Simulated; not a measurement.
# AsH₂ (doublet): one geometry, many settings at scale of all distances = 1.496

Aim: run AsH₂ (doublet) at one geometry under a spread of methods and options, and see what each costs and gives.

The runs use an electronic-structure code, Gaussian basis; the settings change from run to run.

22 further runs of the same task are left out: 4 for a known fault of the program, 12 that didn't finish, 6 set aside as unsound or not needed.

## Step 1: The system

The geometry derives from a PBE0/def2-TZVP stationary point (not a proven minimum). All distances are scaled together. No spin-orbit coupling is included. The filled d shell of As may be among the frozen orbitals whatever the setting's name suggests; the logs give the count.

3 atoms, charge 0, spin multiplicity 2.

Atoms are counted from 1 here; the program's logs count them from 0.

No contacts short enough for the rule that draws bonds.

## Step 2: NEVPT2(3,3)/STO-3G

Input file in.yaml:

```yaml
crystal:
  periodic: [false, false, false]
  atoms:
    - {symbol: As, position_ang: [0.000000, -0.042043, 0.000000]}
    - {symbol: H, position_ang: [0.000000, 1.562572, -1.624501]}
    - {symbol: H, position_ang: [0.000000, 1.562561, 1.624512]}
basis:
  gaussian: {orbitals: STO-3G}
magnetization: {spin_polarized: false, initial_magnetization: 1}
correlation: {method: sc_nevpt2, electrons: outside_noble_gas, active_space: {window: {electrons: 3, orbitals: 3}}}
accuracy: high
```

The run is started by

```bash
$ dft run in.yaml --threads 1 --pin off --events-out ev --progress --plain --max-ram 2393MiB
```

The log of the run:

```text
Functional definition: HF
  name "HF"
  cite "Fock, Z. Phys. 61, 126 (1930) doi:10.1007/BF01340294"
  parent pbe
  exchange = exact_x
  correlation = 0
226 factors; integrals over basis functions are off by at most 7.9e-9 eV
mean field evaluation 1: about -60140.1226 eV, gradient 7.5e0 eV
mean field evaluation 2: about -60140.1239 eV, gradient 7.4e0 eV
mean field evaluation 4: about -60140.5303 eV, gradient 4.1e-1 eV
mean field evaluation 8: about -60140.5317 eV, gradient 5.4e-7 eV
mean field evaluation 16: about -60137.0837 eV, gradient 1.9e-4 eV
mean field evaluation 32: about -60139.1549 eV, gradient 4.8e-4 eV
mean field -60140.53171689 eV, -2210.1237758792 hartree, gradient 2.1e-8 eV, S^2 0.750000; 3 other end points of the search recorded, 0 dependent functions left out
reference -60140.53171689 eV, -2210.1237758792 hartree; 18, 17 occupied and 2, 3 virtual orbitals, 226 factors
state -60142.50805517 eV, -2210.1964049715 hartree
state -60142.50805517 eV, -2210.1964049715 hartree; corrected -60143.61834516 eV, -2210.2372073760 hartree
Total energy: -60143.61834516 eV, -2210.2372073760 hartree
```

It took 0.64 s on 1 thread of Arm Neoverse V1, shared host.

From the report: 5 determinants; active occupations 1.72, 1.00, 0.28.

## Step 3: BCCD on UHF/STO-3G

Input file in.yaml:

```yaml
crystal:
  periodic: [false, false, false]
  atoms:
    - {symbol: As, position_ang: [0.000000, -0.042043, 0.000000]}
    - {symbol: H, position_ang: [0.000000, 1.562572, -1.624501]}
    - {symbol: H, position_ang: [0.000000, 1.562561, 1.624512]}
basis:
  gaussian: {orbitals: STO-3G}
magnetization: {spin_polarized: true, initial_magnetization: 1}
correlation: {method: bccd, electrons: valence}
output: {forces: true}
```

Same command.

The log of the run, cut to the lines that bear on the results:

```text
Functional definition: HF
  name "HF"
  cite "Fock, Z. Phys. 61, 126 (1930) doi:10.1007/BF01340294"
  parent pbe
[...]
195 factors; integrals over basis functions are off by at most 1.7e-5 eV
[...]
mean field -60143.37129604 eV, -2210.2281284880 hartree, gradient 1.8e-6 eV, S^2 2.229785; 16 other end points of the search recorded, 0 dependent functions left out
determinant -60143.37129604 eV, -2210.2281284880 hartree, with singles and doubles -60144.44767142 eV, -2210.2676845538 hartree
determinant -60142.30991191 eV, -2210.1891233410 hartree, with singles and doubles -60144.17826277 eV, -2210.2577839687 hartree
determinant -60142.14405481 eV, -2210.1830282047 hartree, with singles and doubles -60144.23700592 eV, -2210.2599427395 hartree
determinant -60140.69691077 eV, -2210.1298466423 hartree, with singles and doubles -60141.14967030 eV, -2210.1464852480 hartree
[...]
determinant -60139.99219502 eV, -2210.1039488161 hartree, with singles and doubles -60141.33355566 eV, -2210.1532429103 hartree
9 core orbitals not correlated: weight in the atoms' cores, before any rotation towards them, 1.000 or more for the frozen orbitals, at most 0.000 for the correlated occupied ones
reference -60143.37129604 eV, -2210.2281284880 hartree; 9, 8 occupied and 2, 3 virtual orbitals, 195 factors
second order -0.13584658 eV of doubles, -0.00000000 eV of singles
cycle   1  -1.74287816 eV  change   -5.6e-1 eV  update   9.9e-2
[...]
cycle  19  -1.26575444 eV  change    5.1e-6 eV  update   2.2e-6
[...]
Total energy: -60144.63705047 eV, -2210.2746441056 hartree
Atom 0 at     0.000000    -0.042043     0.000000 Å, force     0.000000     3.943010     0.000013 eV/Å
Atom 1 at     0.000000     1.562572    -1.624501 Å, force    -0.000000    -1.971512     2.031296 eV/Å
Atom 2 at     0.000000     1.562561     1.624512 Å, force     0.000000    -1.971498    -2.031310 eV/Å
Dipole moment:     0.000000    -0.042527    -0.000000 e Å
```

It took 3.2 s on 1 thread of Arm Neoverse V1, shared host.

From the report: ⟨S²⟩ of the determinant 2.230 (pure doublet: 0.75); correlation -1.2658 eV; largest double amplitude 0.23. The determinant is far from a pure spin state, so its energy mixes those of several spin states (harmless only where they are near-degenerate, as at dissociation).

## Step 4: CASSCF(5,7)/def2-SVP

Input file in.yaml:

```yaml
crystal:
  periodic: [false, false, false]
  atoms:
    - {symbol: As, position_ang: [0.000000, -0.042043, 0.000000]}
    - {symbol: H, position_ang: [0.000000, 1.562572, -1.624501]}
    - {symbol: H, position_ang: [0.000000, 1.562561, 1.624512]}
basis:
  gaussian: {orbitals: def2-SVP}
magnetization: {spin_polarized: false, initial_magnetization: 1}
correlation: {active_space: {window: {electrons: 5, orbitals: 7}}}
```

The command is unchanged.

The log of the run:

```text
Functional definition: HF
  name "HF"
  cite "Fock, Z. Phys. 61, 126 (1930) doi:10.1007/BF01340294"
  parent pbe
  exchange = exact_x
  correlation = 0
416 factors; integrals over basis functions are off by at most 9.1e-4 eV
mean field evaluation 1: about -60814.1997 eV, gradient 6.6e0 eV
mean field evaluation 2: about -60814.2078 eV, gradient 6.6e0 eV
mean field evaluation 4: about -60814.4928 eV, gradient 1.0e0 eV
mean field evaluation 8: about -60814.4991 eV, gradient 8.1e-4 eV
mean field -60814.49905609 eV, -2234.8916187632 hartree, gradient 2.8e-6 eV, S^2 0.750000; 0 other end points of the search recorded, 0 dependent functions left out
reference -60814.49905609 eV, -2234.8916187632 hartree; 18, 17 occupied and 24, 25 virtual orbitals, 416 factors
state -60817.10599374 eV, -2234.9874219550 hartree
Total energy: -60817.10599374 eV, -2234.9874219550 hartree
```

Wall time 8.5 s (1 thread of Arm Neoverse V1, shared host).

From the report: 735 determinants; active occupations 1.80, 1.79, 1.00, 0.20, 0.20, 0.00, 0.00.

## Step 5: HF/cc-pVDZ

in.yaml, as its differences from that of step 4:

```diff
@@ -7,4 +7,5 @@
 basis:
-  gaussian: {orbitals: def2-SVP}
+  gaussian: {orbitals: cc-pVDZ}
 magnetization: {spin_polarized: false, initial_magnetization: 1}
-correlation: {active_space: {window: {electrons: 5, orbitals: 7}}}
+hamiltonian: {xc: hf, pseudopotentials: {relativity: none}}
+output: {orbitals: {seedname: orbitals}}
```

Launched as before.

The log of the run:

```text
Functional definition: HF
  name "HF"
  cite "Fock, Z. Phys. 61, 126 (1930) doi:10.1007/BF01340294"
  parent pbe
  exchange = exact_x
  correlation = 0
416 factors; integrals over basis functions are off by at most 1.2e-3 eV
mean field evaluation 1: about -60820.9929 eV, gradient 6.5e0 eV
mean field evaluation 2: about -60820.9967 eV, gradient 6.5e0 eV
mean field evaluation 4: about -60821.2835 eV, gradient 7.5e-1 eV
mean field evaluation 8: about -60821.2883 eV, gradient 3.9e-4 eV
mean field -60821.28829966 eV, -2235.1411188625 hartree, gradient 1.1e-5 eV, S^2 0.750000; 0 other end points of the search recorded, 0 dependent functions left out
reference -60821.28829966 eV, -2235.1411188625 hartree; 18, 17 occupied and 19, 20 virtual orbitals, 416 factors
Total energy: -60821.28829966 eV, -2235.1411188625 hartree
```

Wall time 0.4 s (1 thread of Arm Neoverse V1, shared host).

## Step 6: CISD/cc-pVDZ

in.yaml, as its differences from that of step 5:

```diff
@@ -9,3 +9,4 @@
 magnetization: {spin_polarized: false, initial_magnetization: 1}
-hamiltonian: {xc: hf, pseudopotentials: {relativity: none}}
-output: {orbitals: {seedname: orbitals}}
+correlation: {active_space: {ras: {orbitals: [3, 1, 19], electrons: 7, max_holes: 2, max_particles: 2}, fixed_orbitals: true}}
+scf: {lower_state_search: light}
+output: {forces: true}
```

Same command.

The log of the run, cut to the lines that bear on the results:

```text
Functional definition: HF
  name "HF"
  cite "Fock, Z. Phys. 61, 126 (1930) doi:10.1007/BF01340294"
  parent pbe
[...]
416 factors; integrals over basis functions are off by at most 1.2e-3 eV
[...]
mean field -60821.28829966 eV, -2235.1411188625 hartree, gradient 3.5e-6 eV, S^2 0.750000; 0 other end points of the search recorded, 0 dependent functions left out
reference -60821.28829966 eV, -2235.1411188625 hartree; 18, 17 occupied and 19, 20 virtual orbitals, 416 factors
state -60825.33518665 eV, -2235.2898392164 hartree
[...]
Total energy: -60825.33518665 eV, -2235.2898392164 hartree
Atom 0 at     0.000000    -0.042043     0.000000 Å, force     0.000000     3.927485     0.000013 eV/Å
Atom 1 at     0.000000     1.562572    -1.624501 Å, force     0.000000    -1.963749     2.006715 eV/Å
Atom 2 at     0.000000     1.562561     1.624512 Å, force    -0.000000    -1.963735    -2.006729 eV/Å
Dipole moment:     0.000000    -0.236477    -0.000001 e Å
```

Run time: 1.2 s. Hardware: 1 thread of Arm Neoverse V1, shared host.

From the report: 2,505 determinants.

## Step 7: CCSDT(Q)/B on ROHF/cc-pVDZ

Input file in.yaml:

```yaml
crystal:
  periodic: [false, false, false]
  atoms:
    - {symbol: As, position_ang: [0.000000, -0.042043, 0.000000]}
    - {symbol: H, position_ang: [0.000000, 1.562572, -1.624501]}
    - {symbol: H, position_ang: [0.000000, 1.562561, 1.624512]}
basis:
  gaussian: {orbitals: cc-pVDZ}
magnetization: {spin_polarized: false, initial_magnetization: 1}
correlation: {method: ccsdt_q_b, electrons: outside_noble_gas}
```

The command is unchanged.

The log of the run, cut to the lines that bear on the results:

```text
Functional definition: HF
  name "HF"
  cite "Fock, Z. Phys. 61, 126 (1930) doi:10.1007/BF01340294"
  parent pbe
[...]
686 factors; integrals over basis functions are off by at most 1.5e-7 eV
[...]
mean field -60821.28831217 eV, -2235.1411193224 hartree, gradient 2.5e-6 eV, S^2 0.750000; 2 other end points of the search recorded, 0 dependent functions left out
[...]
determinant -60821.28831217 eV, -2235.1411193224 hartree, with singles and doubles -60825.72702237 eV, -2235.3042389135 hartree
determinant -60818.71609298 eV, -2235.0465920106 hartree, with singles and doubles -60823.12168862 eV, -2235.2084946640 hartree
determinant -60818.52986630 eV, -2235.0397483063 hartree, with singles and doubles -60822.96253400 eV, -2235.2026458399 hartree
unrestricted determinant -60822.60323625 eV, -2235.1894418908 hartree, S^2 2.0035
14 core orbitals not correlated: weight in the atoms' cores, before any rotation towards them, 1.000 or more for the frozen orbitals, at most 0.000 for the correlated occupied ones
reference -60821.28831217 eV, -2235.1411193224 hartree; 4, 3 occupied and 19, 20 virtual orbitals, 686 factors
second order -3.13958530 eV of doubles, -0.06730859 eV of singles
cycle   1  -3.84673690 eV  change   -6.4e-1 eV  update   1.1e-1
[...]
cycle  22  -4.68407998 eV  change    4.6e-7 eV  update   2.1e-7
perturbative correction -0.00496772 eV, -0.0001825602 hartree
Total energy: -60825.97735986 eV, -2235.3134386468 hartree
```

Wall time 7 s (1 thread of Arm Neoverse V1, shared host).

From the report: correlation -4.6890 eV; T1 0.045; largest double amplitude 0.18.

## Step 8: CASCI(3,5)/cc-pVDZ

in.yaml, as its differences from that of step 7:

```diff
@@ -9,2 +9,3 @@
 magnetization: {spin_polarized: false, initial_magnetization: 1}
-correlation: {method: ccsdt_q_b, electrons: outside_noble_gas}
+correlation: {active_space: {window: {electrons: 3, orbitals: 5}, fixed_orbitals: true}}
+output: {forces: true}
```

Launched as before.

The log of the run, cut to the lines that bear on the results:

```text
Functional definition: HF
  name "HF"
  cite "Fock, Z. Phys. 61, 126 (1930) doi:10.1007/BF01340294"
  parent pbe
[...]
416 factors; integrals over basis functions are off by at most 1.2e-3 eV
[...]
mean field -60821.28829966 eV, -2235.1411188625 hartree, gradient 3.5e-6 eV, S^2 0.750000; 0 other end points of the search recorded, 0 dependent functions left out
reference -60821.28829966 eV, -2235.1411188625 hartree; 18, 17 occupied and 19, 20 virtual orbitals, 416 factors
state -60821.75561167 eV, -2235.1582922622 hartree
[...]
Total energy: -60821.75561167 eV, -2235.1582922622 hartree
Atom 0 at     0.000000    -0.042043     0.000000 Å, force     0.000000     4.620748     0.000016 eV/Å
Atom 1 at     0.000000     1.562572    -1.624501 Å, force     0.000000    -2.310381     2.265597 eV/Å
Atom 2 at     0.000000     1.562561     1.624512 Å, force    -0.000000    -2.310366    -2.265612 eV/Å
Dipole moment:     0.000000    -0.306910    -0.000001 e Å
```

Wall time 0.7 s (1 thread of Arm Neoverse V1, shared host).

From the report: 13 determinants; active occupations 1.92, 1.00, 0.05, 0.02, 0.00.

## Step 9: CISDT/cc-pVDZ

in.yaml, as its differences from that of step 8:

```diff
@@ -9,3 +9,4 @@
 magnetization: {spin_polarized: false, initial_magnetization: 1}
-correlation: {active_space: {window: {electrons: 3, orbitals: 5}, fixed_orbitals: true}}
+correlation: {active_space: {ras: {orbitals: [3, 1, 19], electrons: 7, max_holes: 3, max_particles: 3}, fixed_orbitals: true}}
+scf: {lower_state_search: off}
 output: {forces: true}
```

Same command.

The log of the run, cut to the lines that bear on the results:

```text
Functional definition: HF
  name "HF"
  cite "Fock, Z. Phys. 61, 126 (1930) doi:10.1007/BF01340294"
  parent pbe
[...]
416 factors; integrals over basis functions are off by at most 1.2e-3 eV
[...]
mean field -60821.28829966 eV, -2235.1411188625 hartree, gradient 3.5e-6 eV, S^2 0.750000; 0 other end points of the search recorded, 0 dependent functions left out
reference -60821.28829966 eV, -2235.1411188625 hartree; 18, 17 occupied and 19, 20 virtual orbitals, 416 factors
state -60825.59582013 eV, -2235.2994173200 hartree
[...]
Total energy: -60825.59582013 eV, -2235.2994173200 hartree
Atom 0 at     0.000000    -0.042043     0.000000 Å, force     0.000000     3.632678     0.000012 eV/Å
Atom 1 at     0.000000     1.562572    -1.624501 Å, force     0.000000    -1.816345     1.863424 eV/Å
Atom 2 at     0.000000     1.562561     1.624512 Å, force    -0.000000    -1.816332    -1.863436 eV/Å
Dipole moment:     0.000000    -0.223286    -0.000001 e Å
Checks for a lower state left out: starts, cluster_reference, orbital_swaps, neighbouring_geometries, increment
```

Run time: 2.5 s. Hardware: 1 thread of Arm Neoverse V1, shared host.

From the report: 40,608 determinants.

## Step 10: CCSDT on ROHF/def2-mTZVP

Input file in.yaml:

```yaml
crystal:
  periodic: [false, false, false]
  atoms:
    - {symbol: As, position_ang: [0.000000, -0.042043, 0.000000]}
    - {symbol: H, position_ang: [0.000000, 1.562572, -1.624501]}
    - {symbol: H, position_ang: [0.000000, 1.562561, 1.624512]}
basis:
  gaussian: {orbitals: def2-mTZVP}
magnetization: {spin_polarized: false, initial_magnetization: 1}
correlation: {method: ccsdt, electrons: outside_noble_gas}
```

Launched as before.

The log of the run, cut to the lines that bear on the results:

```text
Functional definition: HF
  name "HF"
  cite "Fock, Z. Phys. 61, 126 (1930) doi:10.1007/BF01340294"
  parent pbe
[...]
612 factors; integrals over basis functions are off by at most 2.0e-7 eV
[...]
mean field -60821.94859607 eV, -2235.1653843080 hartree, gradient 1.4e-6 eV, S^2 0.750000; 3 other end points of the search recorded, 0 dependent functions left out
[...]
determinant -60821.94859607 eV, -2235.1653843080 hartree, with singles and doubles -60826.37124318 eV, -2235.3279135915 hartree
determinant -60819.40336003 eV, -2235.0718486087 hartree, with singles and doubles -60823.83085834 eV, -2235.2345561707 hartree
determinant -60819.22104143 eV, -2235.0651485240 hartree, with singles and doubles -60823.68988184 eV, -2235.2293753799 hartree
determinant -60819.07530085 eV, -2235.0597926562 hartree, with singles and doubles -60823.45194797 eV, -2235.2206314713 hartree
unrestricted determinant -60823.31073950 eV, -2235.2154421557 hartree, S^2 2.0169
14 core orbitals not correlated: weight in the atoms' cores, before any rotation towards them, 1.000 or more for the frozen orbitals, at most 0.000 for the correlated occupied ones
reference -60821.94859607 eV, -2235.1653843080 hartree; 4, 3 occupied and 24, 25 virtual orbitals, 612 factors
second order -3.01654933 eV of doubles, -0.06631662 eV of singles
cycle   1  -3.74434041 eV  change   -6.6e-1 eV  update   1.2e-1
[...]
cycle  24  -4.66018148 eV  change    2.0e-7 eV  update   1.8e-7
Total energy: -60826.60877755 eV, -2235.3366428185 hartree
```

It took 5.5 s on 1 thread of Arm Neoverse V1, shared host.

From the report: correlation -4.6602 eV; T1 0.047; largest double amplitude 0.18.

## Step 11: All runs side by side

Where basis and cores are those of an earlier FCI/cc-pVDZ run (-60825.9752 eV), and the state is the same kind, the miss against it is given.

```tsv
level	correlated	functions	energy (eV)	from FCI (meV)	time
NEVPT2(3,3)/STO-3G	outside noble gas	20	-60143.6183		0.64 s
BCCD on UHF/STO-3G	valence	20	-60144.6371		3.2 s
CASSCF(5,7)/def2-SVP		42	-60817.1060		8.5 s
HF/cc-pVDZ		37	-60821.2883		0.4 s
CISD/cc-pVDZ	outside noble gas	37	-60825.3352	640.0	1.2 s
CCSDT(Q)/B on ROHF/cc-pVDZ	outside noble gas	37	-60825.9774	-2.2	7 s
CASCI(3,5)/cc-pVDZ		37	-60821.7556	4219.6	0.7 s
CISDT/cc-pVDZ	outside noble gas	37	-60825.5958	379.4	2.5 s
CCSDT on ROHF/def2-mTZVP	outside noble gas	42	-60826.6088		5.5 s
```

## Step 12: Summary of results

| quantity | value |
| --- | --- |
| runs | 9 |
| quickest | HF/cc-pVDZ, 0.4 s |
| slowest | CASSCF(5,7)/def2-SVP, 8.5 s |

In words: Total energies in different bases, with other cores or another treatment of relativity can't be set against each other. CASSCF(5,7)/def2-SVP took 21 times as long as HF/cc-pVDZ; the jobs differ in more than the method. Among the correlated runs with a miss given, it spans -2 to +640 meV. Hartree-Fock, CASSCF and CASCI lack dynamic correlation by design.
